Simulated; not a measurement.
# InH₂+ (triplet): correlated methods under varied settings at angle H2–In1–H3 = 140.4°

Aim: run InH₂+ (triplet) at one geometry under a spread of methods and options, and see what each costs and gives.

Program: an electronic-structure code, Gaussian basis. Level of theory: the settings change from run to run. These are calculated values, not measurements.

13 further runs of the same task are left out: 11 that didn't finish, 2 set aside as unsound or not needed.

## Step 1: The geometry

The geometry derives from a PBE0/def2-TZVP stationary point (not a proven minimum). One angle is set to the value named; bond lengths are kept. No spin-orbit coupling is included. Elements past krypton take def2 core potentials.

3 atoms, charge 1, spin multiplicity 3.

Atoms are counted from 1 here; the program's logs count them from 0.

Bond lengths: In1–H2 1.966 Å, In1–H3 1.966 Å. Angles: H2–In1–H3 140.4°.

## Step 2: CISD/def2-TZVP

Input file in.yaml:

```yaml
crystal:
  periodic: [false, false, false]
  atoms:
    - {symbol: In, position_ang: [0.000000, 0.000000, -0.011493]}
    - {symbol: H, position_ang: [0.000000, 1.850102, 0.654585]}
    - {symbol: H, position_ang: [0.000000, -1.850102, 0.654585]}
basis:
  gaussian: {orbitals: def2-TZVP}
total_charge: 1
magnetization: {spin_polarized: false, initial_magnetization: 2}
correlation: {active_space: {ras: {orbitals: [1, 2, 50], electrons: 4, max_holes: 2, max_particles: 2}, fixed_orbitals: true}}
scf: {lower_state_search: off}
output: {forces: true}
```

Started as:

```bash
> dft run in.yaml --threads 1 --pin off --events-out ev --progress --plain --max-ram 2393MiB
```

The log of the run:

```text
Functional definition: HF
  name "HF"
  cite "Fock, Z. Phys. 61, 126 (1930) doi:10.1007/BF01340294"
  parent pbe
  exchange = exact_x
  correlation = 0
these checks for a lower state are left out or cut short: starts, cluster_reference, orbital_swaps, neighbouring_geometries, increment
587 factors; integrals over basis functions are off by at most 9.8e-4 eV
mean field evaluation 1: about -5168.9148 eV, gradient 5.3e0 eV
mean field evaluation 2: about -5168.9159 eV, gradient 5.3e0 eV
mean field evaluation 4: about -5169.3894 eV, gradient 1.2e0 eV
mean field evaluation 8: about -5169.4649 eV, gradient 2.9e-1 eV
mean field -5169.46556841 eV, -189.9743556495 hartree, gradient 4.5e-6 eV, S^2 2.000000; 0 other end points of the search recorded, 0 dependent functions left out
reference -5169.46556841 eV, -189.9743556495 hartree; 12, 10 occupied and 50, 52 virtual orbitals, 587 factors
state -5171.06436643 eV, -190.0331103930 hartree
the calculation of the forces begins
Total energy: -5171.06436643 eV, -190.0331103930 hartree
Atom 0 at     0.000000     0.000000    -0.011493 Å, force    -0.000000    -0.000000    -1.595664 eV/Å
Atom 1 at     0.000000     1.850102     0.654585 Å, force     0.000000     0.717331     0.797832 eV/Å
Atom 2 at     0.000000    -1.850102     0.654585 Å, force    -0.000000    -0.717331     0.797832 eV/Å
Dipole moment:     0.000000    -0.000000     0.216295 e Å
Checks for a lower state left out: starts, cluster_reference, orbital_swaps, neighbouring_geometries, increment
```

Wall time 13 s (1 thread of Intel Xeon at 2.50GHz, shared host); peak memory 0.3 GiB.

From the report: 8,688 determinants.

## Step 3: MRCISD+Q(4,6)/def2-SVP

Input file in.yaml:

```yaml
crystal:
  periodic: [false, false, false]
  atoms:
    - {symbol: In, position_ang: [0.000000, 0.000000, -0.011493]}
    - {symbol: H, position_ang: [0.000000, 1.850102, 0.654585]}
    - {symbol: H, position_ang: [0.000000, -1.850102, 0.654585]}
basis:
  gaussian: {orbitals: def2-SVP}
total_charge: 1
magnetization: {spin_polarized: false, initial_magnetization: 2}
correlation: {method: fic_mrcisd_q, electrons: outside_noble_gas, active_space: {window: {electrons: 4, orbitals: 6}, states: [{multiplicity: 3, weights: [0.5, 1, 1, 1]}]}}
scf: {lower_state_search: off}
```

Same command.

The log of the run (excerpt; [...] marks lines left out):

```text
Functional definition: HF
  name "HF"
  cite "Fock, Z. Phys. 61, 126 (1930) doi:10.1007/BF01340294"
  parent pbe
[...]
764 factors; integrals over basis functions are off by at most 1.1e-7 eV
[...]
mean field -5169.28387227 eV, -189.9676784394 hartree, gradient 2.5e-6 eV, S^2 2.000000; 0 other end points of the search recorded, 0 dependent functions left out
reference -5169.28387227 eV, -189.9676784394 hartree; 12, 10 occupied and 24, 26 virtual orbitals, 764 factors
state -5170.28543020 eV, -190.0044850144 hartree
state -5167.79095799 eV, -189.9128148518 hartree
state -5167.42336754 eV, -189.8993061516 hartree
state -5166.99863630 eV, -189.8836975666 hartree
contracted CI cycle   1: correlation 0.00000000 eV, 0.0000000000 hartree, residual 4.58e0 eV
contracted CI cycle   2: correlation -0.48305003 eV, -0.0177517613 hartree, residual 9.23e-1 eV
[...]
contracted CI cycle   1: correlation 0.00000000 eV, 0.0000000000 hartree, residual 4.23e0 eV
contracted CI cycle   2: correlation -0.50944698 eV, -0.0187218312 hartree, residual 9.03e-1 eV
contracted CI cycle   3: correlation -0.52803929 eV, -0.0194050860 hartree, residual 2.02e-1 eV
contracted CI cycle   4: correlation -0.52900644 eV, -0.0194406280 hartree, residual 5.43e-2 eV
contracted CI cycle   5: correlation -0.52908245 eV, -0.0194434213 hartree, residual 1.66e-2 eV
contracted CI cycle   6: correlation -0.52908930 eV, -0.0194436730 hartree, residual 4.49e-3 eV
contracted CI cycle   7: correlation -0.52908979 eV, -0.0194436913 hartree, residual 1.20e-3 eV
contracted CI cycle   8: correlation -0.52908982 eV, -0.0194436924 hartree, residual 3.39e-4 eV
state -5166.99863630 eV, -189.8836975666 hartree; corrected -5167.53895706 eV, -189.9035539881 hartree
Total energy: -5168.38563597 eV, -189.9346688642 hartree
Checks for a lower state left out: stability, starts, cluster_reference, orbital_swaps, neighbouring_geometries, increment
```

It took 6 s on 1 thread of Intel Xeon at 2.50GHz, shared host.

From the report: 60 determinants; active occupations (of the averaged states) 1.61, 1.20, 0.54, 0.32, 0.29, 0.04.

## Step 4: CASSCF(2,8)/def2-SVPD

Input file in.yaml:

```yaml
crystal:
  periodic: [false, false, false]
  atoms:
    - {symbol: In, position_ang: [0.000000, 0.000000, -0.011493]}
    - {symbol: H, position_ang: [0.000000, 1.850102, 0.654585]}
    - {symbol: H, position_ang: [0.000000, -1.850102, 0.654585]}
basis:
  gaussian: {orbitals: def2-SVPD}
total_charge: 1
magnetization: {spin_polarized: false, initial_magnetization: 2}
correlation: {active_space: {window: {electrons: 2, orbitals: 8}}}
output: {forces: true}
```

Same command.

The log of the run (excerpt; [...] marks lines left out):

```text
Functional definition: HF
  name "HF"
  cite "Fock, Z. Phys. 61, 126 (1930) doi:10.1007/BF01340294"
  parent pbe
[...]
584 factors; integrals over basis functions are off by at most 2.4e-4 eV
[...]
mean field -5169.30435803 eV, -189.9684312772 hartree, gradient 9.1e-7 eV, S^2 2.000000; 0 other end points of the search recorded, 0 dependent functions left out
reference -5169.30435803 eV, -189.9684312772 hartree; 12, 10 occupied and 36, 38 virtual orbitals, 584 factors
state -5169.32597897 eV, -189.9692258322 hartree
[...]
Total energy: -5169.32597897 eV, -189.9692258322 hartree
Atom 0 at     0.000000     0.000000    -0.011493 Å, force     0.000000     0.000000    -1.751550 eV/Å
Atom 1 at     0.000000     1.850102     0.654585 Å, force     0.000000     1.458766     0.875775 eV/Å
Atom 2 at     0.000000    -1.850102     0.654585 Å, force    -0.000000    -1.458766     0.875775 eV/Å
Dipole moment:    -0.000000     0.000000     0.199283 e Å
```

Wall time 25 s (1 thread of Intel Xeon at 2.50GHz, shared host).

From the report: 64 determinants; active occupations 1.00, 1.00, 0.00, 0.00, 0.00, 0.00, 0.00, 0.00.

## Step 5: BCCD(T)/def2-SVP

in.yaml, as its differences from that of step 4:

```diff
@@ -7,6 +7,7 @@
 basis:
-  gaussian: {orbitals: def2-SVPD}
+  gaussian: {orbitals: def2-SVP}
 total_charge: 1
 magnetization: {spin_polarized: false, initial_magnetization: 2}
-correlation: {active_space: {window: {electrons: 2, orbitals: 8}}}
-output: {forces: true}
+hamiltonian: {xc: {name: B3LYP}}
+correlation: {method: bccd_t, electrons: outside_noble_gas}
+accuracy: high
```

The command is unchanged.

The log of the run (excerpt; [...] marks lines left out):

```text
Functional definition: B3LYP
  name "B3LYP"
  cite "Stephens, Devlin, Chabalowski & Frisch, J. Phys. Chem. 98, 11623 (1994) doi:10.1021/j100096a001"
  cite "Becke, Phys. Rev. A 38, 3098 (1988) doi:10.1103/PhysRevA.38.3098"
  cite "Lee, Yang & Parr, Phys. Rev. B 37, 785 (1988) doi:10.1103/PhysRevB.37.785"
  cite "Vosko, Wilk & Nusair, Can. J. Phys. 58, 1200 (1980) doi:10.1139/p80-159"
[...]
826 factors; integrals over basis functions are off by at most 1.9e-9 eV
[...]
mean field -5196.45237108 eV, -190.9661023554 hartree, gradient 9.0e-8 eV, S^2 2.000000; 0 other end points of the search recorded, 0 dependent functions left out
[...]
9 core orbitals not correlated: weight in the atoms' cores, before any rotation towards them, 0.994 or more for the frozen orbitals, at most 0.005 for the correlated occupied ones
reference -5168.99239126 eV, -189.9569667099 hartree; 3, 1 occupied and 24, 26 virtual orbitals, 826 factors
second order -0.95787866 eV of doubles, -0.26200210 eV of singles
cycle   1  -1.50449603 eV  change   -2.8e-1 eV  update   6.1e-2
[...]
cycle  24  -1.65133597 eV  change   2.8e-10 eV  update  4.6e-10
perturbative correction -0.01884028 eV, -0.0006923674 hartree
Total energy: -5170.66256750 eV, -190.0183445548 hartree
```

It took 12 s on 1 thread of Intel Xeon at 2.50GHz, shared host.

From the report: correlation -1.6702 eV; largest double amplitude 0.11.

## Step 6: CCSD(T) on ROHF/def2-SVP

in.yaml, as its differences from that of step 5:

```diff
@@ -10,4 +10,3 @@
 magnetization: {spin_polarized: false, initial_magnetization: 2}
-hamiltonian: {xc: {name: B3LYP}}
-correlation: {method: bccd_t, electrons: outside_noble_gas}
-accuracy: high
+correlation: {method: ccsd_t, electrons: valence}
+output: {forces: true}
```

The command is unchanged.

The log of the run (excerpt; [...] marks lines left out):

```text
Functional definition: HF
  name "HF"
  cite "Fock, Z. Phys. 61, 126 (1930) doi:10.1007/BF01340294"
  parent pbe
[...]
441 factors; integrals over basis functions are off by at most 5.4e-4 eV
[...]
mean field -5169.28380929 eV, -189.9676761252 hartree, gradient 2.4e-6 eV, S^2 2.000000; 1 other end points of the search recorded, 0 dependent functions left out
determinant -5169.28380929 eV, -189.9676761252 hartree, with singles and doubles -5171.50747388 eV, -190.0493942916 hartree
determinant -5166.19281862 eV, -189.8540843131 hartree, with singles and doubles -5169.06520848 eV, -189.9596426932 hartree
4 core orbitals not correlated: weight in the atoms' cores, before any rotation towards them, 1.000 or more for the frozen orbitals, at most 0.000 for the correlated occupied ones
reference -5169.28380929 eV, -189.9676761252 hartree; 8, 6 occupied and 24, 26 virtual orbitals, 441 factors
second order -1.53449842 eV of doubles, -0.13087441 eV of singles
cycle   1  -2.21764376 eV  change   -1.6e-1 eV  update   2.5e-2
[...]
cycle  12  -2.24170804 eV  change    1.8e-6 eV  update   8.7e-7
perturbative correction -0.06001011 eV, -0.0022053308 hartree
[...]
Total energy: -5171.58552744 eV, -190.0522627069 hartree
Atom 0 at     0.000000     0.000000    -0.011493 Å, force     0.000000     0.000000    -1.579742 eV/Å
Atom 1 at     0.000000     1.850102     0.654585 Å, force    -0.000000     0.683974     0.789871 eV/Å
Atom 2 at     0.000000    -1.850102     0.654585 Å, force     0.000000    -0.683974     0.789871 eV/Å
Dipole moment:    -0.000000    -0.000000     0.215033 e Å
```

It took 10 s on 1 thread of Intel Xeon at 2.50GHz, shared host.

From the report: correlation -2.3017 eV; T1 0.041; largest double amplitude 0.11.

## Step 7: MP2 on UHF/def2-SVP

Input file in.yaml:

```yaml
crystal:
  periodic: [false, false, false]
  atoms:
    - {symbol: In, position_ang: [0.000000, 0.000000, -0.011493]}
    - {symbol: H, position_ang: [0.000000, 1.850102, 0.654585]}
    - {symbol: H, position_ang: [0.000000, -1.850102, 0.654585]}
basis:
  gaussian: {orbitals: def2-SVP, fitting: {mean_field: def2-universal-jkfit}}
total_charge: 1
magnetization: {spin_polarized: true, initial_magnetization: 2}
correlation: {method: mp2, electrons: all}
scf: {lower_state_search: full}
output: {forces: true}
```

Launched as before.

The log of the run (excerpt; [...] marks lines left out):

```text
Functional definition: HF
  name "HF"
  cite "Fock, Z. Phys. 61, 126 (1930) doi:10.1007/BF01340294"
  parent pbe
[...]
254 factors; integrals over basis functions are off by at most 4.6e-1 eV
[...]
mean field -5169.64772361 eV, -189.9810497294 hartree, gradient 1.0e-6 eV, S^2 2.110124; 4 other end points of the search recorded, 0 dependent functions left out
reference -5169.64772361 eV, -189.9810497294 hartree; 12, 10 occupied and 24, 26 virtual orbitals, 254 factors
second order -1.78161721 eV of doubles, -0.00000000 eV of singles
[...]
Total energy: -5171.42934082 eV, -190.0465229544 hartree
Atom 0 at     0.000000     0.000000    -0.011493 Å, force     0.000000     0.000000    -1.625307 eV/Å
Atom 1 at     0.000000     1.850102     0.654585 Å, force     0.000000     0.750744     0.812654 eV/Å
Atom 2 at     0.000000    -1.850102     0.654585 Å, force    -0.000000    -0.750744     0.812654 eV/Å
Dipole moment:    -0.000000    -0.000000     0.224439 e Å
```

It took 3.1 s on 1 thread of Intel Xeon at 2.50GHz, shared host.

From the report: ⟨S²⟩ of the determinant 2.110 (pure triplet: 2.00).

## Step 8: CCSDT(Q) on UHF/def2-mTZVP

Input file in.yaml:

```yaml
crystal:
  periodic: [false, false, false]
  atoms:
    - {symbol: In, position_ang: [0.000000, 0.000000, -0.011493]}
    - {symbol: H, position_ang: [0.000000, 1.850102, 0.654585]}
    - {symbol: H, position_ang: [0.000000, -1.850102, 0.654585]}
basis:
  gaussian: {orbitals: def2-mTZVP}
total_charge: 1
magnetization: {spin_polarized: true, initial_magnetization: 2}
correlation: {method: ccsdt_q, electrons: outside_noble_gas}
accuracy: high
```

Same command.

The log of the run (excerpt; [...] marks lines left out):

```text
Functional definition: HF
  name "HF"
  cite "Fock, Z. Phys. 61, 126 (1930) doi:10.1007/BF01340294"
  parent pbe
[...]
886 factors; integrals over basis functions are off by at most 3.0e-9 eV
[...]
mean field -5169.70635511 eV, -189.9832043973 hartree, gradient 2.1e-8 eV, S^2 2.112054; 1 other end points of the search recorded, 0 dependent functions left out
determinant -5169.70635511 eV, -189.9832043973 hartree, with singles and doubles -5170.78705588 eV, -190.0229194182 hartree
determinant -5166.70753634 eV, -189.8729998405 hartree, with singles and doubles -5168.29329637 eV, -189.9312754464 hartree
9 core orbitals not correlated: weight in the atoms' cores, before any rotation towards them, 0.994 or more for the frozen orbitals, at most 0.006 for the correlated occupied ones
reference -5169.70635511 eV, -189.9832043973 hartree; 3, 1 occupied and 30, 32 virtual orbitals, 886 factors
second order -0.63729437 eV of doubles, -0.00000000 eV of singles
cycle   1  -0.84221051 eV  change   -2.0e-1 eV  update   6.0e-2
[...]
cycle  23  -1.10774749 eV  change  -2.3e-10 eV  update  2.2e-10
perturbative correction -0.00007519 eV, -0.0000027632 hartree
Total energy: -5170.81417778 eV, -190.0239161298 hartree
```

Wall time 16 s (1 thread of Intel Xeon at 2.50GHz, shared host).

From the report: ⟨S²⟩ of the determinant 2.112 (pure triplet: 2.00); correlation -1.1078 eV; T1 0.035; largest double amplitude 0.11.

## Step 9: CCSD(T) on ROHF/def2-mTZVP

in.yaml, as its differences from that of step 8:

```diff
@@ -9,4 +9,3 @@
 total_charge: 1
-magnetization: {spin_polarized: true, initial_magnetization: 2}
-correlation: {method: ccsdt_q, electrons: outside_noble_gas}
-accuracy: high
+magnetization: {spin_polarized: false, initial_magnetization: 2}
+correlation: {method: ccsd_t, electrons: outside_noble_gas}
```

Same command.

The log of the run (excerpt; [...] marks lines left out):

```text
Functional definition: HF
  name "HF"
  cite "Fock, Z. Phys. 61, 126 (1930) doi:10.1007/BF01340294"
  parent pbe
[...]
509 factors; integrals over basis functions are off by at most 1.6e-4 eV
[...]
mean field -5169.34612102 eV, -189.9699660389 hartree, gradient 6.8e-6 eV, S^2 2.000000; 1 other end points of the search recorded, 0 dependent functions left out
determinant -5169.34612102 eV, -189.9699660389 hartree, with singles and doubles -5170.76995205 eV, -190.0222908641 hartree
determinant -5166.20706905 eV, -189.8546080065 hartree, with singles and doubles -5168.30232225 eV, -189.9316071415 hartree
9 core orbitals not correlated: weight in the atoms' cores, before any rotation towards them, 0.994 or more for the frozen orbitals, at most 0.005 for the correlated occupied ones
reference -5169.34612102 eV, -189.9699660389 hartree; 3, 1 occupied and 30, 32 virtual orbitals, 509 factors
second order -0.79725890 eV of doubles, -0.12037341 eV of singles
cycle   1  -1.40898134 eV  change   -3.6e-2 eV  update   2.5e-2
[...]
cycle  12  -1.43603980 eV  change    1.5e-6 eV  update   9.0e-7
perturbative correction -0.01379687 eV, -0.0005070256 hartree
Total energy: -5170.79595769 eV, -190.0232465536 hartree
```

Run time: 6.5 s. Hardware: 1 thread of Intel Xeon at 2.50GHz, shared host.

From the report: correlation -1.4498 eV; T1 0.075; largest double amplitude 0.10.

## Step 10: CISD/def2-SVP

in.yaml, as its differences from that of step 9:

```diff
@@ -7,5 +7,6 @@
 basis:
-  gaussian: {orbitals: def2-mTZVP}
+  gaussian: {orbitals: def2-SVP}
 total_charge: 1
 magnetization: {spin_polarized: false, initial_magnetization: 2}
-correlation: {method: ccsd_t, electrons: outside_noble_gas}
+correlation: {active_space: {ras: {orbitals: [1, 2, 24], electrons: 4, max_holes: 2, max_particles: 2}, fixed_orbitals: true}}
+accuracy: high
```

Same command.

The log of the run:

```text
Functional definition: HF
  name "HF"
  cite "Fock, Z. Phys. 61, 126 (1930) doi:10.1007/BF01340294"
  parent pbe
  exchange = exact_x
  correlation = 0
826 factors; integrals over basis functions are off by at most 1.9e-9 eV
mean field evaluation 1: about -5168.7435 eV, gradient 4.9e0 eV
mean field evaluation 2: about -5168.7504 eV, gradient 4.9e0 eV
mean field evaluation 4: about -5169.2151 eV, gradient 1.1e0 eV
mean field evaluation 8: about -5169.2839 eV, gradient 2.0e-4 eV
mean field -5169.28387230 eV, -189.9676784407 hartree, gradient 2.2e-8 eV, S^2 2.000000; 0 other end points of the search recorded, 0 dependent functions left out
reference -5169.28387230 eV, -189.9676784407 hartree; 12, 10 occupied and 24, 26 virtual orbitals, 826 factors
state -5170.78254494 eV, -190.0227536442 hartree
Total energy: -5170.78254494 eV, -190.0227536442 hartree
```

Wall time 4 s (1 thread of Intel Xeon at 2.50GHz, shared host).

From the report: 2,140 determinants.

## Step 11: All runs side by side

```
                                          level         correlated  functions  energy (eV)   time
                                 CISD/def2-TZVP  outside noble gas         62   -5171.0644   13 s
MRCISD+Q(4,6)/def2-SVP (mean of several states)  outside noble gas         36   -5168.3856    6 s
                          CASSCF(2,8)/def2-SVPD                            48   -5169.3260   25 s
           BCCD(T)/def2-SVP (on B3LYP orbitals)  outside noble gas         36   -5170.6626   12 s
                       CCSD(T) on ROHF/def2-SVP            valence         36   -5171.5855   10 s
                            MP2 on UHF/def2-SVP                all         36   -5171.4293  3.1 s
                     CCSDT(Q) on UHF/def2-mTZVP  outside noble gas         42   -5170.8142   16 s
                     CCSD(T) on ROHF/def2-mTZVP  outside noble gas         42   -5170.7960  6.5 s
                                  CISD/def2-SVP  outside noble gas         36   -5170.7825    4 s
```

## Step 12: Summary of results

| quantity | value |
| --- | --- |
| runs | 9 |
| quickest | MP2 on UHF/def2-SVP, 3.1 s |
| slowest | CASSCF(2,8)/def2-SVPD, 25 s |

In words: Total energies in different bases, with other cores or another treatment of relativity can't be set against each other. CASSCF(2,8)/def2-SVPD took 8 times as long as MP2 on UHF/def2-SVP; the jobs differ in more than the method.
